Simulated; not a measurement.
# WS₂Cl₂: a short trajectory

What does WS₂Cl₂ do in its first 100 fs at constant energy, with the temperature set to 500 K?

Program: an electronic-structure code, Gaussian basis. Level of theory: PBE/def2-SVP with D3(BJ) with three-body dispersion. These are calculated values, not measurements.

**1. Structure used throughout**

The geometry comes from an earlier relaxation with PBE0-D4 in a triple-zeta def2 set; it is a stationary point. W takes the def2 core potential; no spin-orbit term is included.

5 atoms, charge 0, spin multiplicity 1.

Atoms are counted from 1 here; the program's logs count them from 0.

Bond lengths: S1–W2 2.110 Å, W2–S3 2.110 Å, W2–Cl4 2.241 Å, W2–Cl5 2.241 Å. Angles: S1–W2–S3 108.1°, S1–W2–Cl4 108.9°, S1–W2–Cl5 108.9°, S3–W2–Cl4 108.9°, S3–W2–Cl5 108.9°, Cl4–W2–Cl5 112.9°.

**2. The run**

in.yaml reads:

```yaml
crystal:
  periodic: [false, false, false]
  atoms:
    - {symbol: S, position_ang: [-0.562638, -0.432496, 1.978881]}
    - {symbol: W, position_ang: [0.009893, -0.014667, -0.008402]}
    - {symbol: S, position_ang: [1.856677, -0.967728, -0.372746]}
    - {symbol: Cl, position_ang: [-1.530579, -0.857911, -1.401236]}
    - {symbol: Cl, position_ang: [0.276549, 2.199001, -0.237895]}
basis:
  gaussian: {orbitals: def2-SVP}
hamiltonian: {xc: {name: PBE}, dispersion: d3bjatm}
md: {timestep: 2 fs, n_steps: 50, ensemble: nve, temperature: 500, initial_velocities: maxwell_boltzmann, seed: 934}
```

Command:

```bash
$ dft run in.yaml --threads 4 --pin off --events-out ev --progress --plain --max-ram 10444MiB
```

Standard output, cut to the lines that bear on the results:

```text
Functional definition: PBE
  name "PBE"
  cite "Perdew, Burke & Ernzerhof, Phys. Rev. Lett. 77, 3865 (1996) doi:10.1103/PhysRevLett.77.3865"
  parent pbe
[...]
1107 factors; their error is unknown
[...]
mean field -48515.05507419 eV, -1782.8953892909 hartree, gradient 4.7e-5 eV, S^2 0.000000; 0 other end points of the search recorded, 0 dependent functions left out
[...]
reference -48515.05513355 eV, -1782.8953914726 hartree; 40, 40 occupied and 64, 64 virtual orbitals, 1107 factors
md step     0: t =     0.00 fs  T =   500.0 K  F+E_penalty+E_count = -48515.32020523 eV  E_kin = 0.193890 eV  conserved = -48515.12631524 eV  (28 SCF iters)
[...]
md step    12: t =    24.00 fs  T =   411.2 K  F+E_penalty+E_count = -48515.28597488 eV  E_kin = 0.159473 eV  conserved = -48515.12650227 eV  (34 SCF iters, 3 dispersion substeps)
[...]
md step    24: t =    48.00 fs  T =   176.2 K  F+E_penalty+E_count = -48515.19482599 eV  E_kin = 0.068328 eV  conserved = -48515.12649825 eV  (33 SCF iters, 3 dispersion substeps)
[...]
md step    36: t =    72.00 fs  T =   140.7 K  F+E_penalty+E_count = -48515.18094809 eV  E_kin = 0.054573 eV  conserved = -48515.12637464 eV  (31 SCF iters, 3 dispersion substeps)
[...]
md step    48: t =    96.00 fs  T =   299.0 K  F+E_penalty+E_count = -48515.24221983 eV  E_kin = 0.115949 eV  conserved = -48515.12627118 eV  (33 SCF iters, 3 dispersion substeps)
[...]
md step    49: t =    98.00 fs  T =   325.2 K  F+E_penalty+E_count = -48515.25240474 eV  E_kin = 0.126108 eV  conserved = -48515.12629667 eV  (33 SCF iters, 3 dispersion substeps)
[...]
md step    50: t =   100.00 fs  T =   356.3 K  F+E_penalty+E_count = -48515.26452083 eV  E_kin = 0.138179 eV  conserved = -48515.12634226 eV  (29 SCF iters, 3 dispersion substeps)
Total energy: -48515.26458003 eV, -1782.9030884888 hartree
Atom 0 at    -0.585504    -0.427745     1.982776 Å, force     0.239537     0.244735    -0.901156 eV/Å
Atom 1 at     0.025150     0.019848    -0.052945 Å, force    -0.082324    -1.500837     1.300181 eV/Å
Atom 2 at     1.856764    -1.107073    -0.324580 Å, force    -0.491280     0.671011    -0.081881 eV/Å
Atom 3 at    -1.559897    -0.977263    -1.350957 Å, force     0.116666     0.217045    -0.071178 eV/Å
Atom 4 at     0.247346     2.261084    -0.104263 Å, force     0.217401     0.368045    -0.245967 eV/Å
Dipole moment:    -0.089647     0.148173    -0.139891 e Å
```

Wall time 67 s (4 threads of Intel Xeon Platinum 8259CL at 2.50GHz, shared host).

**3. The trajectory**

Every 4 steps, with energies from the start:

| time (fs) | T (K) | potential (meV) | conserved (meV) | W2–Cl5 (Å) |
| --- | --- | --- | --- | --- |
| 0.0 | 500 | 0.0 | 0.00 | 2.241 |
| 8.0 | 511 | -4.3 | -0.09 | 2.241 |
| 16.0 | 522 | -8.7 | -0.32 | 2.253 |
| 24.0 | 411 | 34.2 | -0.19 | 2.273 |
| 32.0 | 250 | 97.0 | 0.06 | 2.296 |
| 40.0 | 177 | 125.4 | 0.03 | 2.316 |
| 48.0 | 176 | 125.4 | -0.18 | 2.326 |
| 56.0 | 138 | 140.3 | -0.14 | 2.324 |
| 64.0 | 89 | 159.5 | 0.08 | 2.308 |
| 72.0 | 141 | 139.3 | -0.06 | 2.284 |
| 80.0 | 225 | 106.3 | -0.23 | 2.260 |
| 88.0 | 251 | 96.6 | -0.06 | 2.246 |
| 96.0 | 299 | 78.0 | 0.04 | 2.246 |

Positions (Å) and forces (eV/Å) at 100.0 fs:

```xyz
5

S    -0.586   -0.428    1.983    0.240    0.245   -0.901
W     0.025    0.020   -0.053   -0.082   -1.501    1.300
S     1.857   -1.107   -0.325   -0.491    0.671   -0.082
Cl   -1.560   -0.977   -1.351    0.117    0.217   -0.071
Cl    0.247    2.261   -0.104    0.217    0.368   -0.246
```

**4. What came out**

| quantity | value |
| --- | --- |
| length | 50 steps of 2.0 fs |
| temperature, first and last frame | 500, 356 K |
| temperature, second half | mean 194 K, from 89 to 356 K |
| swing of the potential | 171 meV |
| largest change of the conserved energy | 0.33 meV |
| range of W2–Cl5 | 2.240 to 2.327 Å |

**Reading.** From 500 K at the start the temperature swings between 89 and 528 K: with 5 atoms it has no steady value yet; starting near a minimum, about half of the kinetic energy flows into the potential. The conserved energy moves by 0.33 meV, 0.2 % of the potential's swing, so the step is short enough for this stretch. W2–Cl5 swings most, by 0.09 Å; no bond breaks. A run of 100 fs gives no averages.
